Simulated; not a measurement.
# C4H12Ga2O: single points with varied inputs

Aim: run C4H12Ga2O under a spread of inputs, and see what each costs and gives.

Method: the settings change from run to run; program: unnamed code, Gaussian basis.

### 1 The relaxed structure

The geometry comes from an earlier relaxation with PBE0-D4 in a triple-zeta def2 set; it is a stationary point, not always the lowest conformer.

SMILES `[CH3][Ga]([CH3])[O][Ga]([CH3])[CH3]`, 19 atoms, charge 0, spin multiplicity 1.

Atoms are counted from 1 here; the program's logs count them from 0.

Bond lengths: C1–Ga2 1.963 Å, C1–H8 1.090 Å, C1–H9 1.093 Å, C1–H10 1.093 Å, Ga2–C3 1.971 Å, Ga2–O4 1.787 Å, C3–H11 1.091 Å, C3–H12 1.093 Å, C3–H13 1.093 Å, O4–Ga5 1.786 Å, Ga5–C6 1.963 Å, Ga5–C7 1.971 Å, C6–H14 1.090 Å, C6–H15 1.093 Å, C6–H16 1.093 Å, C7–H17 1.091 Å, C7–H18 1.093 Å, C7–H19 1.093 Å. Angles: Ga2–C1–H8 110.5°, Ga2–C1–H9 110.7°, Ga2–C1–H10 110.7°, H8–C1–H9 108.9°, H8–C1–H10 108.8°, H9–C1–H10 107.2°, C1–Ga2–C3 127.7°, C1–Ga2–O4 114.9°, C3–Ga2–O4 117.5°, Ga2–C3–H11 112.2°, Ga2–C3–H12 110.1°, Ga2–C3–H13 110.3°, H11–C3–H12 108.4°, H11–C3–H13 108.5°, H12–C3–H13 107.2°, Ga2–O4–Ga5 135.9°, O4–Ga5–C6 114.9°, O4–Ga5–C7 117.4° and more.

### 2 r2SCANh/ANO-RCC-VTZP

in.yaml reads:

```yaml
crystal:
  periodic: [false, false, false]
  atoms:
    - {symbol: C, position_ang: [-1.096315, -2.889603, -1.579964]}
    - {symbol: Ga, position_ang: [-0.263144, -1.156587, -1.185047]}
    - {symbol: C, position_ang: [1.001867, -0.144942, -2.308019]}
    - {symbol: O, position_ang: [-0.745094, -0.428501, 0.373555]}
    - {symbol: Ga, position_ang: [-0.160669, 0.914327, 1.396694]}
    - {symbol: C, position_ang: [-1.385170, 1.450804, 2.834085]}
    - {symbol: C, position_ang: [1.615376, 1.663282, 0.984771]}
    - {symbol: H, position_ang: [-1.764505, -3.185653, -0.770967]}
    - {symbol: H, position_ang: [-1.668010, -2.840835, -2.510313]}
    - {symbol: H, position_ang: [-0.334806, -3.663104, -1.709578]}
    - {symbol: H, position_ang: [1.155744, -0.615223, -3.280493]}
    - {symbol: H, position_ang: [1.969602, -0.067062, -1.805661]}
    - {symbol: H, position_ang: [0.637321, 0.872901, -2.467932]}
    - {symbol: H, position_ang: [-2.294168, 0.849518, 2.805966]}
    - {symbol: H, position_ang: [-1.655850, 2.505492, 2.738096]}
    - {symbol: H, position_ang: [-0.910748, 1.327193, 3.811074]}
    - {symbol: H, position_ang: [1.920732, 2.420575, 1.708564]}
    - {symbol: H, position_ang: [2.367325, 0.869946, 0.974667]}
    - {symbol: H, position_ang: [1.610532, 2.117471, -0.009489]}
basis:
  gaussian: {orbitals: ANO-RCC-VTZP}
hamiltonian: {xc: {name: r2SCANh}}
```

Run with:

```
$ dft run in.yaml --threads 5 --pin off --events-out ev --progress --plain --max-ram 66560MiB --backend cuda --devices 0, --max-vram 37GiB
```

The program printed:

```text
Functional definition: r2SCANh
  name "r2SCANh"
  cite "Bursch, Neugebauer, Ehlert & Grimme, J. Chem. Phys. 156, 134105 (2022) doi:10.1063/5.0086040"
  cite "Furness, Kaplan, Ning, Perdew & Sun, J. Phys. Chem. Lett. 11, 8208 (2020) doi:10.1021/acs.jpclett.0c02405"
  cite "Furness, Kaplan, Ning, Perdew & Sun, J. Phys. Chem. Lett. 11, 9248 (2020) doi:10.1021/acs.jpclett.0c03077"
  parent r2scan
  parameter a = 0.1
  parameter k0 = 0.174
  parameter k1 = 0.065
  parameter a1 = 4.9479
  exchange = (1 - a)*r2scan_x(k0 = k0, k1 = k1, a1 = a1) + a*exact_x
  correlation = r2scan_c
2708 factors; their error is unknown
mean field evaluation 1: about -112155.2291 eV, gradient 1.2e2 eV
mean field evaluation 2: about -112102.4817 eV, gradient 2.0e2 eV
mean field evaluation 4: about -112184.6393 eV, gradient 9.0e0 eV
mean field evaluation 8: about -112184.7481 eV, gradient 2.4e-1 eV
mean field evaluation 16: about -112184.9196 eV, gradient 2.8e-4 eV
mean field -112184.91956736 eV, -4122.7197524307 hartree, gradient 7.0e-5 eV, S^2 0.000000; 0 other end points of the search recorded, 0 dependent functions left out
reference -112184.91959260 eV, -4122.7197533586 hartree; 53, 53 occupied and 351, 351 virtual orbitals, 2708 factors
Total energy: -112184.91959260 eV, -4122.7197533586 hartree
Relativity: scalar
```

It took 18 s on 1 × H100 (card shared with other runs) with 5 threads of AMD EPYC 7R13, shared host; peak host memory 1.2 GiB.

### 3 wB97X/def2-mTZVPP

Options: unrestricted orbitals, coordinates scaled by 1.12, density fitting with def2-universal-jkfit.

in.yaml reads:

```yaml
crystal:
  periodic: [false, false, false]
  atoms:
    - {symbol: C, position_ang: [-1.227873, -3.236355, -1.769559]}
    - {symbol: Ga, position_ang: [-0.294722, -1.295377, -1.327252]}
    - {symbol: C, position_ang: [1.122091, -0.162335, -2.584981]}
    - {symbol: O, position_ang: [-0.834505, -0.479921, 0.418381]}
    - {symbol: Ga, position_ang: [-0.179949, 1.024046, 1.564297]}
    - {symbol: C, position_ang: [-1.551390, 1.624901, 3.174175]}
    - {symbol: C, position_ang: [1.809221, 1.862875, 1.102943]}
    - {symbol: H, position_ang: [-1.976246, -3.567931, -0.863482]}
    - {symbol: H, position_ang: [-1.868171, -3.181735, -2.811551]}
    - {symbol: H, position_ang: [-0.374983, -4.102676, -1.914727]}
    - {symbol: H, position_ang: [1.294433, -0.689050, -3.674152]}
    - {symbol: H, position_ang: [2.205954, -0.075110, -2.022340]}
    - {symbol: H, position_ang: [0.713799, 0.977649, -2.764084]}
    - {symbol: H, position_ang: [-2.569468, 0.951460, 3.142682]}
    - {symbol: H, position_ang: [-1.854553, 2.806151, 3.066667]}
    - {symbol: H, position_ang: [-1.020037, 1.486457, 4.268403]}
    - {symbol: H, position_ang: [2.151220, 2.711044, 1.913591]}
    - {symbol: H, position_ang: [2.651404, 0.974339, 1.091627]}
    - {symbol: H, position_ang: [1.803796, 2.371568, -0.010627]}
basis:
  gaussian: {orbitals: def2-mTZVPP, fitting: {mean_field: def2-universal-jkfit}}
magnetization: {spin_polarized: true, initial_magnetization: 0}
hamiltonian: {xc: {name: wB97X}}
```

Run with:

```
$ dft run in.yaml --threads 5 --pin off --events-out ev --progress --plain --max-ram 66560MiB --backend cpu
```

The program printed (excerpt; [...] marks lines left out):

```text
Functional definition: wB97X
  name "wB97X"
  cite "Chai & Head-Gordon, J. Chem. Phys. 128, 084106 (2008) doi:10.1063/1.2834918"
  cite "Becke, J. Chem. Phys. 107, 8554 (1997) doi:10.1063/1.475007"
[...]
  # The coefficients of nought are those of the uniform gas.
[...]
      + exact_x_lr(omega)
[...]
      + integral(e_c_pw_opposite_spin*poly(b97_u_opposite, 1, cos1, cos2, cos3, cos4))
1125 factors; integrals over basis functions are off by at most 8.7e-1 eV
1125 factors; integrals over basis functions are off by at most 2.2e-6 eV
[...]
mean field -111147.39250004 eV, -4084.5913359678 hartree, gradient 4.4e-5 eV, S^2 0.000000; 0 other end points of the search recorded, 0 dependent functions left out
reference -111147.39245332 eV, -4084.5913342512 hartree; 53, 53 occupied and 179, 179 virtual orbitals, 1125 factors
Total energy: -111147.39245332 eV, -4084.5913342512 hartree
```

Run time: 41 s. Hardware: 5 threads of AMD EPYC 7R13, shared host; peak memory 1.9 GiB.

⟨S²⟩ 0.000.

### 4 RPA/ANO-RCC-VTZP

This run has charge +1, multiplicity 2, atoms shaken by 0.15 Å, correlated electrons set to outside_noble_gas, the search for lower states set to light.

in.yaml reads:

```yaml
crystal:
  periodic: [false, false, false]
  atoms:
    - {symbol: C, position_ang: [-1.198039, -3.048938, -1.408704]}
    - {symbol: Ga, position_ang: [-0.286429, -1.284312, -1.097110]}
    - {symbol: C, position_ang: [0.871320, -0.036982, -2.299014]}
    - {symbol: O, position_ang: [-0.407664, -0.589179, 0.580085]}
    - {symbol: Ga, position_ang: [0.033933, 1.002721, 1.542375]}
    - {symbol: C, position_ang: [-1.456025, 1.336101, 2.780381]}
    - {symbol: C, position_ang: [1.713648, 1.633018, 1.138620]}
    - {symbol: H, position_ang: [-1.807302, -2.893455, -0.970885]}
    - {symbol: H, position_ang: [-1.855021, -2.682682, -2.507897]}
    - {symbol: H, position_ang: [-0.445950, -3.570700, -1.645928]}
    - {symbol: H, position_ang: [1.071187, -0.674041, -3.505155]}
    - {symbol: H, position_ang: [2.034171, -0.341000, -1.952989]}
    - {symbol: H, position_ang: [0.608362, 0.680494, -2.397987]}
    - {symbol: H, position_ang: [-2.312135, 0.708085, 2.831196]}
    - {symbol: H, position_ang: [-1.570447, 2.650678, 2.706284]}
    - {symbol: H, position_ang: [-0.734877, 1.405432, 3.655195]}
    - {symbol: H, position_ang: [1.894790, 2.432814, 1.589874]}
    - {symbol: H, position_ang: [2.728790, 0.900818, 0.770635]}
    - {symbol: H, position_ang: [1.512769, 2.228940, 0.253663]}
basis:
  gaussian: {orbitals: ANO-RCC-VTZP}
total_charge: 1
magnetization: {spin_polarized: true, initial_magnetization: 1}
hamiltonian: {xc: {name: HF}}
correlation: {method: rpa, electrons: outside_noble_gas}
scf: {lower_state_search: light}
```

Run with:

```
$ dft run in.yaml --threads 5 --pin off --events-out ev --progress --plain --max-ram 66560MiB --backend cuda --devices 0, --max-vram 37GiB
```

The program printed (excerpt; [...] marks lines left out):

```text
Functional definition: HF
  name "HF"
  cite "Fock, Z. Phys. 61, 126 (1930) doi:10.1007/BF01340294"
  parent pbe
[...]
2374 factors; integrals over basis functions are off by at most 1.2e-3 eV
[...]
mean field -112036.17496323 eV, -4117.2534890519 hartree, gradient 2.5e-6 eV, S^2 0.763732; 6 other end points of the search recorded, 0 dependent functions left out
33 core orbitals not correlated, not the lowest: weight in the atoms' cores, before any rotation towards them, 0.726 or more for the frozen orbitals, at most 0.276 for the correlated occupied ones
reference -112036.17496323 eV, -4117.2534890519 hartree; 20, 19 occupied and 351, 352 virtual orbitals, 2374 factors
Total energy: -112071.85878463 eV, -4118.5648453008 hartree
Relativity: scalar
```

Wall time 41 s (1 × H100 (card shared with other runs) with 5 threads of AMD EPYC 7R13, shared host); peak host memory 2.5 GiB.

⟨S²⟩ 0.764.

### 5 BHLYP/aug-cc-pVDZ

Set apart from the defaults: charge -1, multiplicity 2, D3(BJ) with three-body dispersion.

in.yaml reads:

```yaml
crystal:
  periodic: [false, false, false]
  atoms:
    - {symbol: C, position_ang: [-1.096315, -2.889603, -1.579964]}
    - {symbol: Ga, position_ang: [-0.263144, -1.156587, -1.185047]}
    - {symbol: C, position_ang: [1.001867, -0.144942, -2.308019]}
    - {symbol: O, position_ang: [-0.745094, -0.428501, 0.373555]}
    - {symbol: Ga, position_ang: [-0.160669, 0.914327, 1.396694]}
    - {symbol: C, position_ang: [-1.385170, 1.450804, 2.834085]}
    - {symbol: C, position_ang: [1.615376, 1.663282, 0.984771]}
    - {symbol: H, position_ang: [-1.764505, -3.185653, -0.770967]}
    - {symbol: H, position_ang: [-1.668010, -2.840835, -2.510313]}
    - {symbol: H, position_ang: [-0.334806, -3.663104, -1.709578]}
    - {symbol: H, position_ang: [1.155744, -0.615223, -3.280493]}
    - {symbol: H, position_ang: [1.969602, -0.067062, -1.805661]}
    - {symbol: H, position_ang: [0.637321, 0.872901, -2.467932]}
    - {symbol: H, position_ang: [-2.294168, 0.849518, 2.805966]}
    - {symbol: H, position_ang: [-1.655850, 2.505492, 2.738096]}
    - {symbol: H, position_ang: [-0.910748, 1.327193, 3.811074]}
    - {symbol: H, position_ang: [1.920732, 2.420575, 1.708564]}
    - {symbol: H, position_ang: [2.367325, 0.869946, 0.974667]}
    - {symbol: H, position_ang: [1.610532, 2.117471, -0.009489]}
basis:
  gaussian: {orbitals: aug-cc-pVDZ}
total_charge: -1
magnetization: {spin_polarized: true, initial_magnetization: 1}
hamiltonian: {xc: {name: BHLYP}, dispersion: d3bjatm}
```

The command is unchanged.

The program printed:

```text
Functional definition: BHLYP
  name "BHLYP"
  cite "Becke, J. Chem. Phys. 98, 1372 (1993) doi:10.1063/1.464304"
  cite "Becke, Phys. Rev. A 38, 3098 (1988) doi:10.1103/PhysRevA.38.3098"
  cite "Lee, Yang & Parr, Phys. Rev. B 37, 785 (1988) doi:10.1103/PhysRevB.37.785"
  parameter a = 0.5
  exchange = (1 - a)*b88_x + a*exact_x
  correlation = lyp_c
3061 factors; their error is unknown
mean field evaluation 1: about -111124.5044 eV, gradient 5.9e1 eV
mean field evaluation 2: about -111120.6302 eV, gradient 6.7e1 eV
mean field evaluation 4: about -111141.0824 eV, gradient 2.4e0 eV
mean field evaluation 8: about -111141.1465 eV, gradient 8.9e-2 eV
mean field evaluation 16: about -111142.2554 eV, gradient 1.3e-3 eV
mean field evaluation 32: about -111142.2554 eV, gradient 4.0e-5 eV
mean field evaluation 64: about -111141.8492 eV, gradient 4.9e-1 eV
mean field -111142.25542369 eV, -4084.4025518942 hartree, gradient 1.2e-5 eV, S^2 0.750136; 10 other end points of the search recorded, 0 dependent functions left out
reference -111142.25565466 eV, -4084.4025603823 hartree; 54, 53 occupied and 241, 242 virtual orbitals, 3061 factors
Total energy: -111142.82264728 eV, -4084.4233969767 hartree
```

Run time: 34 s. Hardware: 1 × H100 (card shared with other runs) with 5 threads of AMD EPYC 7R13, shared host.

⟨S²⟩ 0.750.

### 6 B2GP-PLYP/ANO-RCC-VTZP

Set apart from the defaults: multiplicity 3, high accuracy.

in.yaml: that of step 5 with these lines changed.

```diff
@@ -23,5 +23,5 @@
 basis:
-  gaussian: {orbitals: aug-cc-pVDZ}
-total_charge: -1
-magnetization: {spin_polarized: true, initial_magnetization: 1}
-hamiltonian: {xc: {name: BHLYP}, dispersion: d3bjatm}
+  gaussian: {orbitals: ANO-RCC-VTZP}
+magnetization: {spin_polarized: true, initial_magnetization: 2}
+hamiltonian: {xc: {name: B2GP-PLYP}}
+accuracy: high
```

The command is unchanged.

The program printed (excerpt; [...] marks lines left out):

```text
Functional definition: B2GP-PLYP
  name "B2GP-PLYP"
  cite "Karton, Tarnopolsky, Lamère, Schatz & Martin, J. Phys. Chem. A 112, 12868 (2008) doi:10.1021/jp801805p"
  cite "Becke, Phys. Rev. A 38, 3098 (1988) doi:10.1103/PhysRevA.38.3098"
  cite "Lee, Yang & Parr, Phys. Rev. B 37, 785 (1988) doi:10.1103/PhysRevB.37.785"
[...]
7849 factors; integrals over basis functions are off by at most 4.4e-9 eV
[...]
mean field -112133.32219388 eV, -4120.8235839295 hartree, gradient 1.8e-8 eV, S^2 2.018282; 8 other end points of the search recorded, 0 dependent functions left out
23 core orbitals not correlated: weight in the atoms' cores, before any rotation towards them, 1.000 or more for the frozen orbitals, at most 0.000 for the correlated occupied ones
reference -112133.32221956 eV, -4120.8235848732 hartree; 31, 29 occupied and 350, 352 virtual orbitals, 7849 factors
second order -59.01297027 eV of doubles, -0.00000000 eV of singles
Total energy: -112154.56688886 eV, -4121.6043120697 hartree
Relativity: scalar
```

It took 3.1 min on 1 × H100 (card shared with other runs) with 5 threads of AMD EPYC 7R13, shared host; peak host memory 6.5 GiB.

⟨S²⟩ 2.018.

(Part 1 of 2 ends here.)
